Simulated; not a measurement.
# Ba2ZrWO6: densities and their differences, part 2 of 3

For Ba2ZrWO6 at its listed geometry, this session asks how the density differs from that of free atoms, which states sit where, how compression changes the bonding charge, how charge passes between sublattices and where a hole goes.

DFT r2SCAN, scalar-relativistic, plane waves, PAW. The steps go on from the part before.

## 4. Energy-resolved densities and projections

The windows are set from the levels of the base run, in eV from its Fermi level.

The input, input.yaml:

```yaml
crystal:
  lattice:
    - [0.0, 4.20529, 4.20529]
    - [4.20529, 0.0, 4.20529]
    - [4.20529, 4.20529, 0.0]
  atoms:
    - { symbol: Ba, position: [0.75, 0.75, 0.75], spin: 0.01 }
    - { symbol: Ba, position: [0.25, 0.25, 0.25], spin: 0.01 }
    - { symbol: Zr, position: [0.0, 0.0, 0.0], spin: 0.08 }
    - { symbol: W, position: [0.5, 0.5, 0.5], spin: 0.9 }
    - { symbol: O, position: [0.747417, 0.747417, 0.252583], spin: 0.01 }
    - { symbol: O, position: [0.252583, 0.747417, 0.252583], spin: 0.01 }
    - { symbol: O, position: [0.747417, 0.252583, 0.252583], spin: 0.01 }
    - { symbol: O, position: [0.252583, 0.252583, 0.747417], spin: 0.01 }
    - { symbol: O, position: [0.747417, 0.252583, 0.747417], spin: 0.01 }
    - { symbol: O, position: [0.252583, 0.747417, 0.747417], spin: 0.01 }
magnetization:
  spin_polarized: true
basis:
  ecutwfc: 500
  fft_grid_basis: typed
kpoints:
  mp_grid: { grid: [6, 6, 6] }
hamiltonian:
  xc: r2scan
  pseudopotentials: { kind: paw }
scf:
  occupations: { method: gaussian, width: 0.05 }
  n_extra_bands: 12
output:
  forces: true
  stress: false
  eigenvalues: true
  bader: false
  write_density: false
  volumetric_format: npy
  populations: true
  band_densities:
    - { e_range: [-0.25, 0.25] }
    - { e_range: [-1.2, 0.0] }
    - { e_range: [0.0, 1.2] }
    - { e_range: [-7.82, -3.23] }
    - { e_range: [-14.24, -13.49] }
    - { e_range: [-20.99, -19.67] }
  dos:
    e_range: [-30, 8]
    de: 0.02
    method: { smearing: { sigma: 0.03, scheme: gaussian } }
    projected: { site_lists: { Ba: [Ba], O: [O], W: [W], Zr: [Zr] } }
checkpoint:
  read: start.run
  write: ck
  compress: false
  write_wavefunctions: false
  write_every: 100000
```

The run is started by

```bash
$ dft run input.yaml --threads 2 --pin off --max-ram 4096MiB --backend cpu --events-out ev --progress --plain --runs-dir out
```

Log:

```text
Warning: checkpoint.read: spin seed differs: saved c546335462f5…, current d84f4c030435…; the loaded state replaces the seed-built initial guess (but the starting_ns of a DFT+U solve that opens without the state's occupation matrices), so the run may converge into the producing seed's basin, or, where the symmetry group that follows from this deck's starting moments and starting_ns does not hold the saved magnetisation, lose that magnetisation at its first build. Where atoms have moved since the state was saved, this difference can also decide whether moments are moved with them. A self-consistent run of this deck without the state starts from its starting moments and, under a DFT+U term, its starting_ns
Warning: RAYON_NUM_THREADS=2 ignored (pool sized by the plan → 2); use --threads N
scf.n_extra_bands = 12 over 41 filled bands (N_el = 82.0): the run solves 53 bands
Engine: dft, aarch64-unknown-linux-gnu
Pseudopotentials: kind: paw
Pseudopotential: Ba, paw, valence charge 10, recommended cutoff 500 eV (meta_gga), Ba.paw
Pseudopotential: Zr, paw, valence charge 12, recommended cutoff 500 eV (meta_gga), Zr.paw
Pseudopotential: W, paw, valence charge 14, recommended cutoff 500 eV (meta_gga), W.paw
Pseudopotential: O, paw, valence charge 6, recommended cutoff 500 eV (meta_gga), O.paw
Functional definition: r2SCAN
  parameter k0 = 0.174
  parameter k1 = 0.065
  parameter a1 = 4.9479
  exchange = r2scan_x(k0 = k0, k1 = k1, a1 = a1)
  correlation = r2scan_c
Crystal: 10 atoms, lattice volume = 148.737 Å³
Basis set: ecut = 500 eV, 3767 PW (Γ), exchange–correlation on 180×180×180 points (64 copies of the dense FFT grid, shifted against one another)
Bands: 53, of which v1, the nominal top of the filled ones, is band 41 counted from 1 (40 counted from 0)
Symmetry: 48 space group operations
Space group: Fm-3m (ITA 225), of the structure as read, at distance tolerance 5.3e-5 Å
Magnetic group: BNS 225.116 (UNI 1618), of the structure as read, at distance tolerance 5.3e-5 Å
k-points: 16 of 216
Non-local potential: Ba, projectors of the file, l = 0: 3, l = 1: 2, l = 2: 2, l = 3: 2
Non-local potential: Zr, projectors of the file, l = 0: 3, l = 1: 2, l = 2: 2, l = 3: 2
Non-local potential: W, projectors of the file, l = 0: 3, l = 1: 2, l = 2: 2, l = 3: 1
Non-local potential: O, projectors of the file, l = 0: 2, l = 1: 2, l = 2: 1
PAW form: soft (Blöchl's): semilocal exchange-correlation on the pseudo side does not see the compensation charge
PAW frozen core: Ba, regenerated for the run's functional (the file was generated under x = pbe(κ = 0.804, μ = 0.2195149727645171), c = pbe(β = 0.06672455060314922))
PAW frozen core: Zr, regenerated for the run's functional (the file was generated under x = pbe(κ = 0.804, μ = 0.2195149727645171), c = pbe(β = 0.06672455060314922))
PAW frozen core: W, regenerated for the run's functional (the file was generated under x = pbe(κ = 0.804, μ = 0.2195149727645171), c = pbe(β = 0.06672455060314922))
PAW frozen core: O, regenerated for the run's functional (the file was generated under x = pbe(κ = 0.804, μ = 0.2195149727645171), c = pbe(β = 0.06672455060314922))
PAW one-centre angular grid: Ba, 302 points (default); XC on 160 Gauss nodes
PAW one-centre angular grid: Zr, 590 points (default); XC on 160 Gauss nodes
PAW one-centre angular grid: W, 590 points (default); XC on 160 Gauss nodes
PAW one-centre angular grid: O, 302 points (default); XC on 160 Gauss nodes
Initial density: read from a saved state, or passed on in memory by an earlier SCF of this step, an earlier step, the calling program or the single point that the run made first
Stability of the state it starts from, as read at its close in the collinear treatment: not read, because the mixer in use, unlike msr1, does not test its closes by its own steps (another_mixer); its run was given moments
Starting moments: Σ|m| = 1.06 μB on 10 of 10 sites; this step starts from the density that it was given
Initial wavefunctions: pseudopotential atomic-orbital guess
Functional: x = r2scan, c = r2scan; τ floored in thin density (d = 2e-4 eV/Å³)
iter 1 solved again at ethr=1.74e-7 eV; its pass at ethr=3.10e-3 eV (dr2=1.42e-4 eV) is discarded
SCF iter   1: F=—  HF=-29947.607947 eV  |F-HF|=—  |Δ(HF+E_count)|=         —  Δρ=1.76e-6 (↑1.52e-6 ↓1.76e-6)  dr2=8.31e-9  dr2_τ=2.53e-10  dr2_m=1.20e-9  M=2.000 μB ∫|m|=2.095 μB  β_m=1.20  ethr=1.74e-7  ⟨swp⟩=3.6  Hψ=12618  notcnv=0
eigensolver tolerance schedule: the retry pair's looser diagonalisation over-reported the residual by 17126.06 of it (diagonalisation noise at 23.33 of the residual, at the tolerance the schedule requests for it); recorded, not acted on — ethr = c·dr2/N_el stays at c = 1.0e-1
preconditioner: auto → Resta (q_TF=auto, 2.471 Å⁻¹)  ε∞=4.4  [insulator: Δε(μ)=0.092 eV  Ē_g=12.970 eV  σ=0.050 eV  W_gap=0.64  n_scr=26 (ndim 8)  ℏωp=24.0 eV  f_vac=0.000  D(μ)=3.03/eV (n_scr^D=14)  ε∞_Penn≈4.4]
spin=Collinear: Resta preconditioning applied to the charge; magnetization (m = ρ↑ − ρ↓) channel mixes plain (no charge-response kernel on spin).
SCF iter   2: F=—  HF=-29947.608078 eV  |F-HF|=—  |Δ(HF+E_count)|=   1.31e-4  Δρ=9.64e-7 (↑9.34e-7 ↓9.64e-7)  dr2=4.32e-9  dr2_τ=8.00e-11  dr2_m=2.54e-11  M=2.000 μB ∫|m|=2.095 μB  β_m=1.20  ethr=1.01e-11  ⟨swp⟩=10.8  Hψ=8842  notcnv=0  κ⁻¹=1.0e0(r=1)
SCF iter   3: F=-29947.608078 eV  HF=-29947.608078 eV  |F-HF|=1.48e-9  |Δ(HF+E_count)|=   2.75e-9  Δρ=6.23e-7 (↑6.23e-7 ↓6.09e-7)  dr2=1.92e-9  dr2_τ=3.21e-11  dr2_m=1.74e-11  M=2.000 μB ∫|m|=2.095 μB  ethr=5.27e-12  ⟨swp⟩=1.5  Hψ=3977  notcnv=0
SCF 1 converged in 3 iterations: F = -29947.608078 eV  dr2 = 1.92e-9
this state was not tested for a lower state beside it, because the mixer in use, unlike msr1, does not test its closes by its own steps (another_mixer; see scf.mixing.algorithm and scf.lower_state_search)
SCF converged after 3 iterations
Magnetization: 1.9999 μB (42.0000 up, 40.0000 down)
Absolute magnetization: 2.1024 μB (∫|ρ↑−ρ↓|, with the PAW one-centre terms)
Spin contamination: 0.0193 ħ² per cell (⟨S²⟩ above its minimum at these occupations)
Per-site moments (μB) at R_I (Å): [(0.009687015773497391, 1.2266382284565973), (0.00968701577349754, 1.2266382284565973), (0.07964997133952079, 0.8763024303577499), (0.9003784260612518, 0.85837969464225), (0.01267732962105904, 0.85837969464225), (0.01267732962105901, 0.85837969464225), (0.012677329621059136, 0.85837969464225), (0.01267732962105918, 0.85837969464225), (0.012677329621059068, 0.85837969464225), (0.012677329621058999, 0.85837969464225)]
Free energy (F): -29947.608078 eV
Harris-Foulkes:  -29947.608078 eV  (|F-HF|=1.48e-9)
Internal energy: -29947.604286 eV  (E = F + TS)
E sigma→0 (E₀):  -29947.606182 eV
Entropy (-TS):   -0.003792 eV (-0.379 meV/atom)
Fermi energy:    12.667544 eV
--- Per-component energies (eV) ---
  E_band       = -356.773068
  E_kinetic    = 2174.927593
  E_local      = -4273.946628  (includes V_loc(G=0)·N_el)
  E_nonlocal   = 470.897269
  E_hartree    = 1548.372365
  E_xc         = -1162.891886
  E_vxc        = -1404.534691  (∫ρ·V_xc dr)
  E_paw        = -23023.971961  (= ΣΔE_a)
  E_vpaw       = -501.931919  (= ΣTr[D̂ρ^β])
  E_aug_tail   = 0.005941  (compensation charges beyond the density's cutoff)
  E_vtau       = 81.064059  (kinetic-family band-sum trace: ∫τ·v_τ [+ j·A + Jᵃ·Aᵃ] dr)
  E_ewald      = -5680.193474
  E_core_change = -0.803504  (= ΣΔE_core)
  E_smearing   = -0.003792  (= −TS)
  E_closure    = -0.000000  (closes the sum)
  Σ components = -29947.608078   (vs F -29947.608078, Δ=0.00e0)
--- Forces (eV/Å), atoms counted from 1 ---
  atom   1  Ba    -0.00000000    -0.00000000     0.00000000
  atom   2  Ba    -0.00000000     0.00000000     0.00000000
  atom   3  Zr     0.00000000    -0.00000000     0.00000000
  atom   4  W      0.00000000     0.00000000    -0.00000000
  atom   5  O      0.00000000    -0.00000000    -0.60590549
  atom   6  O      0.00000000     0.60590549     0.00000000
  atom   7  O      0.60590549    -0.00000000    -0.00000000
  atom   8  O     -0.00000000     0.00000000     0.60590549
  atom   9  O      0.00000000    -0.60590549     0.00000000
  atom  10  O     -0.60590549     0.00000000     0.00000000
  max |Σ_I F_I| component: 1.11e-16 eV/Å
--- Band table (eV; the first three rows and the last of 32) ---
  k-point 0 ↑: bands = ["-65.3394", "-39.2089", "-29.0738", "-29.0738", "-29.0738", "-16.7509", "-16.7509", "-16.7509", "-16.3183", "-16.1826", "-8.1760", "-7.7310", "-7.7310", "-7.0889", "-7.0889", "-7.0889", "-1.5377", "-1.5377", "-1.5377", "-1.0662", "-1.0662", "-1.0662", "4.9311", "5.2124", "5.2124", "6.5732", "6.5732", "6.5732", "7.5061", "7.5061", "7.5061", "8.3793", "8.3793", "8.3793", "9.0628", "9.0628", "9.0628", "9.3612", "9.3612", "9.3612", "11.4711", "11.4711", "11.4711", "14.7743", "14.7743", "15.5877", "15.5877", "15.5877", "15.8061", "15.8061", "15.9336", "16.1124", "16.1124"]
  k-point 1 ↑: bands = ["-65.3394", "-39.2089", "-29.0738", "-29.0738", "-29.0738", "-16.7625", "-16.7513", "-16.7513", "-16.2959", "-16.1892", "-8.1391", "-7.6980", "-7.6980", "-7.2017", "-7.1353", "-7.1353", "-1.4805", "-1.4805", "-1.3962", "-1.0701", "-1.0701", "-1.0030", "5.1076", "5.3609", "5.3609", "6.4248", "6.5887", "6.5887", "7.2430", "7.3899", "7.3899", "8.0785", "8.0785", "8.4389", "8.6429", "8.8936", "8.8936", "9.2091", "9.2091", "9.2884", "11.7205", "11.7778", "11.7778", "15.0924", "15.0924", "15.3123", "15.3971", "15.3971", "16.1525", "16.1525", "16.3653", "16.4848", "16.4848"]
  k-point 2 ↑: bands = ["-65.3394", "-39.2088", "-29.0739", "-29.0738", "-29.0738", "-16.7822", "-16.7521", "-16.7521", "-16.2566", "-16.2007", "-8.0133", "-7.6089", "-7.6089", "-7.4749", "-7.2513", "-7.2513", "-1.3411", "-1.3411", "-1.1017", "-1.1017", "-1.0910", "-0.8828", "5.5339", "5.7772", "5.7772", "6.2622", "6.6305", "6.6479", "6.6479", "7.0052", "7.0052", "7.5330", "7.5330", "7.7922", "8.6056", "8.6709", "8.6709", "8.9008", "8.9008", "9.0957", "12.2450", "12.3152", "12.3152", "14.9701", "14.9701", "15.0285", "15.9623", "15.9623", "16.9562", "16.9562", "17.0293", "17.1718", "17.2052"]
  k-point 15 ↓: bands = ["-64.5023", "-39.0914", "-27.8686", "-27.8685", "-27.8684", "-16.6520", "-16.6226", "-16.6085", "-16.2045", "-16.1926", "-8.1440", "-7.8996", "-7.6147", "-7.3152", "-7.1217", "-7.0653", "-1.1025", "-1.0806", "-1.0169", "-0.9528", "-0.9414", "-0.8825", "5.1046", "5.3327", "5.8076", "6.0064", "6.7073", "6.9329", "7.1557", "7.1699", "7.2418", "7.5924", "7.9488", "8.2212", "8.3052", "8.3409", "8.4187", "8.5293", "8.6509", "9.1998", "13.5058", "14.3726", "14.6705", "15.4372", "15.5312", "15.7391", "16.5152", "16.6211", "16.8384", "17.3331", "17.3961", "17.8033", "18.0183"]
--- Löwdin populations: 10 sites ---
  site symbol       q [e]    m [muB]
     0     Ba      8.2188     0.0061
     1     Ba      8.2188     0.0061
     2     Zr     10.7574     0.2380
     3      W     12.5614     1.6259
     4      O      6.9162     0.0102
     5      O      6.9162     0.0102
     6      O      6.9162     0.0102
     7      O      6.9162     0.0102
     8      O      6.9162     0.0102
     9      O      6.9162     0.0102
  spilling = 0.009104 (of n_electrons = 82.000000)
--- Band densities, each state counted as filled ---
  window                                       electrons  max residual (eV)  cut levels
  e_range: [-0.25, 0.25]             1.611111 + 0.041667             1.1e-4           0
  e_range: [-1.2, 0]                 1.916667 + 0.000000             3.1e-6           0
  e_range: [0, 1.2]                  1.083333 + 1.083333             1.9e-4           0
  e_range: [-7.82, -3.23]          18.000000 + 18.000000             4.6e-6           0
  e_range: [-14.24, -13.49]          6.000000 + 6.000000             1.4e-6           0
  e_range: [-20.99, -19.67]          6.000000 + 6.000000             2.8e-6           0
```

Wall time 37 s (2 threads of Arm Neoverse N1, shared host); peak memory 1 GiB.

| window (eV from the Fermi level) | what it holds | electrons a cell | main Löwdin character |
| --- | --- | --- | --- |
| −21.0 to −19.7 eV | a separate group of bands (semicore or deep states) | 12.00 | O 2s (85 %) |
| −14.2 to −13.5 eV | a separate group of bands (semicore or deep states) | 12.00 | Ba 5p (95 %) |
| −7.8 to −3.2 eV | a separate group of bands | 36.00 | O 2p (85 %) |
| −1.2 to 0.0 eV | the filled states just under the Fermi level | 1.92 | W 5d (65 %), O 2p (20 %) and Zr 4d (10 %) |
| −0.25 to +0.25 eV | the states at the Fermi level | 1.65 | W 5d (65 %) and O 2p (30 %) |
| 0.0 to +1.2 eV | the empty states just over the Fermi level | 2.17 | W 5d (65 %), O 2p (20 %) and Zr 4d (15 %) |

Density of the states at the Fermi level, scaled to one electron a cell, in a lattice plane of the grid's cell (edges 5.95 and 5.95 Å, at 0.250 of the third edge), which holds Ba and O.

Values in 10⁻³ per Å³, 12 rows by 12 columns:
```
 1.97  3.06  6.09  3.18  0.47  0.53  0.45  2.94  6.21  3.13  2.03  2.37
 1.97  3.35 17.57 32.87  2.82  1.03  1.15  2.48 29.71 18.21  3.61  2.03
 1.61  3.13 18.21 51.88 13.84  1.42  6.69  1.42 13.84 51.88 18.21  3.13
 1.61  1.66  6.61 32.87 13.19  1.52 17.94 18.08  2.11 13.84 29.71  6.21
 1.42  0.89  1.45  3.18  2.21  1.55 17.94 39.64 18.08  1.42  2.48  2.94
 0.51  0.53  0.53  0.51  0.45  1.15  6.69 17.94 17.94  6.69  1.15  0.45
 0.49  0.55  0.31  0.56  0.49  0.56  1.15  1.55  1.52  1.42  1.03  0.53
 0.49  0.95  0.54  0.52  0.95  0.49  0.45  2.21 13.19 13.84  2.82  0.47
 0.51  0.56  0.52  0.33  0.52  0.56  0.51  3.18 32.87 51.88 32.87  3.18
 1.42  0.53  0.32  0.52  0.54  0.31  0.53  1.45  6.61 18.21 17.57  6.09
 1.61  0.89  0.53  0.56  0.95  0.55  0.53  0.89  1.66  3.13  3.35  3.06
 1.61  1.61  1.42  0.51  0.49  0.49  0.51  1.42  1.61  1.61  1.97  1.97
```
Columns run along the first of these edges and rows up along the second, over one cell in 12 and 12 even steps from the bottom left corner. Atoms in the plane (fractional): Ba at (0.25, 0.25), O at (0.75, 0.25), O at (0.25, 0.75), O at (0.75, 0.75).

Projected on a minimal set of atomic orbitals (Löwdin), they are W 5d (65 %) and O 2p (30 %). In space (atomic cells sized by Bader volumes) the density divides as W about 55 %, O about 40 %, Ba little and Zr little. It nearly vanishes midway along O–W contacts. It nearly vanishes midway along O–Zr contacts. Its net spin polarisation is +95 % (up less down). The states are tightly held on the atoms.

## 5. The cell at 94 % of its volume

Fractional coordinates and the k mesh are kept.

The input, input.yaml:

```yaml
crystal:
  lattice:
    - [0.0, 4.1194436671, 4.1194436671]
    - [4.1194436671, 0.0, 4.1194436671]
    - [4.1194436671, 4.1194436671, 0.0]
  atoms:
    - { symbol: Ba, position: [0.75, 0.75, 0.75], spin: 0.01 }
    - { symbol: Ba, position: [0.25, 0.25, 0.25], spin: 0.01 }
    - { symbol: Zr, position: [0.0, 0.0, 0.0], spin: 0.08 }
    - { symbol: W, position: [0.5, 0.5, 0.5], spin: 0.9 }
    - { symbol: O, position: [0.747417, 0.747417, 0.252583], spin: 0.01 }
    - { symbol: O, position: [0.252583, 0.747417, 0.252583], spin: 0.01 }
    - { symbol: O, position: [0.747417, 0.252583, 0.252583], spin: 0.01 }
    - { symbol: O, position: [0.252583, 0.252583, 0.747417], spin: 0.01 }
    - { symbol: O, position: [0.747417, 0.252583, 0.747417], spin: 0.01 }
    - { symbol: O, position: [0.252583, 0.747417, 0.747417], spin: 0.01 }
magnetization:
  spin_polarized: true
basis:
  ecutwfc: 500
  fft_grid_basis: typed
kpoints:
  mp_grid: { grid: [6, 6, 6] }
hamiltonian:
  xc: r2scan
  pseudopotentials: { kind: paw }
scf:
  occupations: { method: gaussian, width: 0.05 }
output:
  forces: true
  stress: true
  eigenvalues: true
  bader: true
  write_density: true
  volumetric_format: npy
  populations: true
  elf: true
```

The run is started by

```bash
$ dft run input.yaml --threads 2 --pin off --max-ram 4096MiB --backend cpu --events-out ev --progress --plain --runs-dir out
```

Log (excerpt; [...] marks lines left out):

```text
Warning: RAYON_NUM_THREADS=2 ignored (pool sized by the plan → 2); use --threads N
[...]
[... 4 set-up lines as earlier in the session ...]
[...]
  site symbol  charge [e]  shift [e]    m [muB]
     0     Ba      1.5656     0.0000     0.0282
     1     Ba      1.5656     0.0000     0.0282
     2     Zr      2.5537     0.0013     0.1537
     3      W      2.4647     0.0009     1.3620
     4      O     -1.3583     0.0004     0.0573
     5      O     -1.3583     0.0004     0.0573
     6      O     -1.3583     0.0004     0.0573
     7      O     -1.3583     0.0004     0.0573
     8      O     -1.3583     0.0004     0.0573
     9      O     -1.3583     0.0004     0.0573
  estimated error of the sums over rays = 3.7e-4 e
```

It took 2.2 min on 2 threads of Arm Neoverse N1, shared host; peak memory 1 GiB.

Deformation density at this volume.

Deformation density in a lattice plane of the grid's cell (edges 5.83 and 5.83 Å, at 0.250 of the third edge), which holds Ba and O.

Ten even steps from '0' (-85.69 × 10⁻³ e/Å³) to '9' (222.24 × 10⁻³ e/Å³):
```
123333322112233333210000
124665432211234566531000
136898754221234678974200
125997566421134665798521
124796016642124661069742
112478536852112576358753
212346767763101257767653
211223455543100023555543
222222333332100001233333
222222222221111111112222
222222222111123333211112
222222222211234676532112
222211122222235677764222
222211112222234663366432
222211211222224674047642
222221111222223468778753
222222111222222346999753
211222222222221223567643
111122222222221112233332
112222222222222221111111
```
Columns run along the first of these edges and rows up along the second, over one cell in 24 and 20 even steps from the bottom left corner. Atoms in the plane (fractional): Ba at (0.25, 0.25), O at (0.75, 0.25), O at (0.25, 0.75), O at (0.75, 0.75).

O–W (2.04 Å): Δρ is −0.03 e/Å³ at the midpoint, so little bond charge builds up halfway.
O–Zr (2.08 Å): Δρ is +0.02 e/Å³ at the midpoint, so little bond charge builds up halfway.
Ba–O (2.91 Å): Δρ is −0.01 e/Å³ at the midpoint: little charge gathers at the midpoint.
The rearranged charge, half the integral of |Δρ|, is about 0.28 e an atom.
Bader charges: Ba +1.57, Zr +2.55, W +2.46 and O −1.36 e.

## 6. The crystal without its Ba atoms

The atoms left keep their places in the same cell.

The input, input.yaml:

```yaml
crystal:
  lattice:
    - [0.0, 4.20529, 4.20529]
    - [4.20529, 0.0, 4.20529]
    - [4.20529, 4.20529, 0.0]
  atoms:
    - { symbol: Zr, position: [0.0, 0.0, 0.0], spin: 0.08 }
    - { symbol: W, position: [0.5, 0.5, 0.5], spin: 0.9 }
    - { symbol: O, position: [0.747417, 0.747417, 0.252583], spin: 1.0 }
    - { symbol: O, position: [0.252583, 0.747417, 0.252583], spin: 1.0 }
    - { symbol: O, position: [0.747417, 0.252583, 0.252583], spin: 1.0 }
    - { symbol: O, position: [0.252583, 0.252583, 0.747417], spin: 1.0 }
    - { symbol: O, position: [0.747417, 0.252583, 0.747417], spin: 1.0 }
    - { symbol: O, position: [0.252583, 0.747417, 0.747417], spin: 1.0 }
magnetization:
  spin_polarized: true
basis:
  ecutwfc: 500
  fft_grid_basis: typed
kpoints:
  mp_grid: { grid: [6, 6, 6] }
hamiltonian:
  xc: r2scan
  pseudopotentials: { kind: paw }
scf:
  occupations: { method: gaussian, width: 0.1 }
output:
  forces: true
  stress: true
  eigenvalues: true
  bader: true
  write_density: true
  volumetric_format: npy
  populations: true
```

The run is started by

```bash
$ dft run input.yaml --threads 2 --pin off --max-ram 4096MiB --backend cpu --events-out ev --progress --plain --runs-dir out
```

Log (excerpt; [...] marks lines left out):

```text
Warning: RAYON_NUM_THREADS=2 ignored (pool sized by the plan → 2); use --threads N
[...]
[... 5 set-up lines as earlier in the session ...]
[...]
Crystal: 8 atoms, lattice volume = 148.737 Å³
[...]
  spilling = 0.004311 (of n_electrons = 62.000000)
--- Bader charges: 8 sites ---
  site symbol  charge [e]  shift [e]    m [muB]
     0     Zr      2.7428     0.0005    -0.1003
     1      W      3.0020     0.0000    -0.3576
     2      O     -0.9575     0.0001     0.4096
     3      O     -0.9575     0.0001     0.4096
     4      O     -0.9575     0.0001     0.4096
     5      O     -0.9575     0.0001     0.4096
     6      O     -0.9575     0.0001     0.4096
     7      O     -0.9575     0.0001     0.4096
  estimated error of the sums over rays = 6.6e-4 e
```

Run time: 97 s. Hardware: 2 threads of Arm Neoverse N1, shared host; peak memory 0.97 GiB.

[end of part 2 of 3]
